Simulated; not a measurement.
**C2H3ClSe: inputs that go wrong**

4 inputs were typed for C2H3ClSe. Each is run as it stands; the log then has to tell whether the result can be used.

Method: the settings change from run to run; program: unnamed code, Gaussian basis.

**1. The molecule**

The geometry comes from an earlier relaxation with PBE0-D4 in a triple-zeta def2 set; it is a stationary point, not always the lowest conformer.

SMILES `ClCC=[Se]`, 7 atoms, charge 0, spin multiplicity 1.

Atoms are counted from 1 here; the program's logs count them from 0.

Bond lengths: Cl1–C2 1.788 Å, C2–C3 1.481 Å, C2–H5 1.088 Å, C2–H6 1.094 Å, C3–Se4 1.747 Å, C3–H7 1.089 Å. Angles: Cl1–C2–C3 110.0°, Cl1–C2–H5 108.4°, Cl1–C2–H6 106.4°, C3–C2–H5 112.0°, C3–C2–H6 110.1°, H5–C2–H6 109.8°, C2–C3–Se4 124.4°, C2–C3–H7 115.2°, Se4–C3–H7 120.4°.

**2. Attempt 1**

Input file in.yaml:

```yaml
crystal:
  periodic: [false, false, false]
  atoms:
    - {symbol: Cl, position_ang: [-1.677193, 0.265391, 1.133019]}
    - {symbol: C, position_ang: [-0.239689, 0.574356, 0.115525]}
    - {symbol: C, position_ang: [0.471375, -0.695884, -0.157490]}
    - {symbol: Se, position_ang: [0.985355, -1.218698, -1.743462]}
    - {symbol: H, position_ang: [-0.565609, 1.063742, -0.799377]}
    - {symbol: H, position_ang: [0.403354, 1.249619, 0.687188]}
    - {symbol: H, position_ang: [0.683507, -1.306425, 0.718997]}
basis:
  gaussian: {orbitals: ANO-RCC-VTZP, point_charges: [{charge: 0.50, position_ang: [5.532, 0.949, 0.942]}]}
magnetization: {spin_polarized: true, initial_magnetization: 0}
hamiltonian: {xc: {name: HF}}
correlation: {method: ccsd, diis_vectors: 2}
```

Command:

```bash
dft run in.yaml --threads 2 --pin off --events-out ev --progress --plain --max-ram 4352MiB
```

Standard output:

```text
Functional definition: HF
  name "HF"
  cite "Fock, Z. Phys. 61, 126 (1930) doi:10.1007/BF01340294"
  parent pbe
  exchange = exact_x
  correlation = 0
1112 factors; integrals over basis functions are off by at most 9.1e-4 eV
mean field evaluation 1: about -80722.2555 eV, gradient 1.3e1 eV
mean field evaluation 2: about -80722.3617 eV, gradient 1.3e1 eV
mean field evaluation 4: about -80723.6361 eV, gradient 1.7e0 eV
mean field evaluation 8: about -80723.6568 eV, gradient 1.4e-1 eV
mean field evaluation 16: about -80723.7399 eV, gradient 8.4e-1 eV
mean field evaluation 32: about -80723.6517 eV, gradient 8.9e-1 eV
mean field evaluation 64: about -80723.8040 eV, gradient 4.8e-1 eV
mean field evaluation 96: about -80722.8637 eV, gradient 4.3e-2 eV
mean field evaluation 128: about -80723.8073 eV, gradient 1.7e-3 eV
mean field evaluation 160: about -80715.8186 eV, gradient 8.2e0 eV
mean field evaluation 192: about -80716.2134 eV, gradient 2.1e1 eV
mean field evaluation 224: about -80722.8634 eV, gradient 4.6e-4 eV
mean field -80723.80733431 eV, -2966.5452029742 hartree, gradient 4.1e-6 eV, S^2 0.425252; 8 other end points of the search recorded, 0 dependent functions left out
determinant -80723.80733431 eV, -2966.5452029742 hartree, with singles and doubles -80744.70717142 eV, -2967.3132578216 hartree
determinant -80722.86338174 eV, -2966.5105133571 hartree, with singles and doubles -80743.03968834 eV, -2967.2519789484 hartree
determinant -80723.65715985 eV, -2966.5396841645 hartree, with singles and doubles -80744.77186213 eV, -2967.3156351613 hartree
16 core orbitals not correlated: weight in the atoms' cores, before any rotation towards them, 1.000 or more for the frozen orbitals, at most 0.000 for the correlated occupied ones
reference -80723.80733431 eV, -2966.5452029742 hartree; 17, 17 occupied and 146, 146 virtual orbitals, 1112 factors
second order -19.30115687 eV of doubles, -0.00000000 eV of singles
cycle   1  -20.73191232 eV  change   -9.0e-1 eV  update   2.7e-2
cycle   2  -20.77128502 eV  change   -3.9e-2 eV  update   7.2e-3
cycle   3  -20.76989536 eV  change    1.4e-3 eV  update   4.5e-3
cycle   4  -20.77513804 eV  change   -5.2e-3 eV  update   2.6e-3
cycle   5  -20.77993819 eV  change   -4.8e-3 eV  update   1.8e-3
cycle   6  -20.78353615 eV  change   -3.6e-3 eV  update   1.0e-3
cycle   7  -20.78630998 eV  change   -2.8e-3 eV  update   5.6e-4
cycle   8  -20.78723803 eV  change   -9.3e-4 eV  update   3.0e-4
cycle   9  -20.78747579 eV  change   -2.4e-4 eV  update   1.7e-4
cycle  10  -20.78771840 eV  change   -2.4e-4 eV  update   1.0e-4
```

It took 8.7 min on 2 threads of Arm Neoverse V1, shared host.

The run hit its time limit.

**3. Attempt 2**

Input file in.yaml:

```yaml
crystal:
  periodic: [false, false, false]
  atoms:
    - {symbol: Cl, position_ang: [-1.677193, 0.265391, 1.133019]}
    - {symbol: C, position_ang: [-0.239689, 0.574356, 0.115525]}
    - {symbol: C, position_ang: [0.471375, -0.695884, -0.157490]}
    - {symbol: Se, position_ang: [0.985355, -1.218698, -1.743462]}
    - {symbol: H, position_ang: [-0.565609, 1.063742, -0.799377]}
    - {symbol: H, position_ang: [0.403354, 1.249619, 0.687188]}
    - {symbol: H, position_ang: [0.683507, -1.306425, 0.718997]}
basis:
  gaussian: {orbitals: def2-TZVPP, fitting: {mean_field: def2-universal-jkfit}}
total_charge: 1
magnetization: {spin_polarized: true, initial_magnetization: 1}
hamiltonian: {xc: {name: HF}}
correlation: {method: mp2, frozen_orbitals: {Cl: 9}}
```

Launched as before.

Standard output:

```text
Functional definition: HF
  name "HF"
  cite "Fock, Z. Phys. 61, 126 (1930) doi:10.1007/BF01340294"
  parent pbe
  exchange = exact_x
  correlation = 0
Error: "frozen_orbitals" has no count for C
```

Wall time 0.05 s (2 threads of Arm Neoverse V1, shared host).

**Diagnosis.** The program refused the input. Frozen orbitals are typed for one element alone, and the program wants a count for each. It also asks for charge 1 and multiplicity 2, another species or state than the molecule above. Fix: leave frozen_orbitals out, or give every element a count that its core really has, and set charge and spin to those of the species named.

**4. Attempt 3**

Input file in.yaml:

```yaml
crystal:
  periodic: [false, false, false]
  atoms:
    - {symbol: Cl, position_ang: [-1.677193, 0.265391, 1.133019]}
    - {symbol: C, position_ang: [-0.239689, 0.574356, 0.115525]}
    - {symbol: C, position_ang: [0.471375, -0.695884, -0.157490]}
    - {symbol: Se, position_ang: [0.985355, -1.218698, -1.743462]}
    - {symbol: H, position_ang: [-0.565609, 1.063742, -0.799377]}
    - {symbol: H, position_ang: [0.403354, 1.249619, 0.687188]}
    - {symbol: H, position_ang: [0.683507, -1.306425, 0.718997]}
basis:
  gaussian: {orbitals: pcseg-2, nuclear_model: gaussian}
hamiltonian: {xc: {name: B2PLYP}}
kpoints: {mp_grid: {grid: [2, 2, 2]}}
```

Same command.

Standard output:

```text
Error: invalid value for `basis.gaussian`: such a run doesn't read kpoints; remove what it names
```

Run time: 0.05 s. Hardware: 2 threads of Arm Neoverse V1, shared host.

**Diagnosis.** Refused before any calculation. The input holds a key that doesn't belong there. 

**5. Attempt 4**

Input file in.yaml:

```yaml
crystal:
  periodic: [false, false, false]
  atoms:
    - {symbol: Cl, position_ang: [-1.484275, 0.144984, 1.173701]}
    - {symbol: C, position_ang: [-0.200647, 0.647101, 0.264920]}
    - {symbol: C, position_ang: [0.444741, -0.653812, -0.071971]}
    - {symbol: Se, position_ang: [0.990104, -1.169592, -1.742967]}
    - {symbol: H, position_ang: [-0.489230, 1.140119, -0.725248]}
    - {symbol: H, position_ang: [0.510842, 1.145743, 0.767553]}
    - {symbol: H, position_ang: [0.642386, -1.267975, 0.682731]}
basis:
  gaussian: {orbitals: aug-cc-pVDZ}
hamiltonian: {xc: {name: LC-wPBE}}
smearing: {width: 0.1}
output: {forces: true}
```

Launched as before.

Standard output:

```text
Error: YAML parse error: error: line 14 column 1: unknown field `smearing`, expected one of crystal, accuracy, basis, kpoints, hamiltonian, magnetization, projection, total_charge, correlation, batch, efield, external_charges, scf, relax, neb, saddle, md, ramp, phonons, dielectric, real_time, elastic, magnetic_configurations, gw, evaluate, workflow, output, checkpoint, execution
  --> <input>:14:1
   |
12 |   gaussian: {orbitals: aug-cc-pVDZ}
13 | hamiltonian: {xc: {name: LC-wPBE}}
14 | smearing: {width: 0.1}
   | ^ unknown field `smearing`, expected one of crystal, accuracy, basis, kpoints, hamiltonian, magnetization, projection, total_charge, correlation, batch, efield, external_charges, scf, relax, neb, saddle, md, ramp, phonons, dielectric, real_time, elastic, magnetic_configurations, gw, evaluate, workflow, output, checkpoint, execution
15 | output: {forces: true}
   |
```

Wall time 0.05 s (2 threads of Arm Neoverse V1, shared host).

What is wrong: The program refused the input. The input holds a key that doesn't belong there. Its coordinates are also moved off the relaxed structure. To mend it, remove the key, or spell it as the input reference has it.

**6. How the tries ended**

```
attempt                level    ended                                                                                    cause     time
      1    CCSD/ANO-RCC-VTZP  timeout                                                                           the time limit  8.7 min
      2       MP2/def2-TZVPP  refused  frozen orbitals are typed for one element alone, and the program wants a count for each   0.05 s
      3       B2PLYP/pcseg-2  refused                                          the input holds a key that doesn't belong there   0.05 s
      4  LC-wPBE/aug-cc-pVDZ  refused                                          the input holds a key that doesn't belong there   0.05 s
```

1 timeout, 3 refused. A refusal costs next to no computing time.
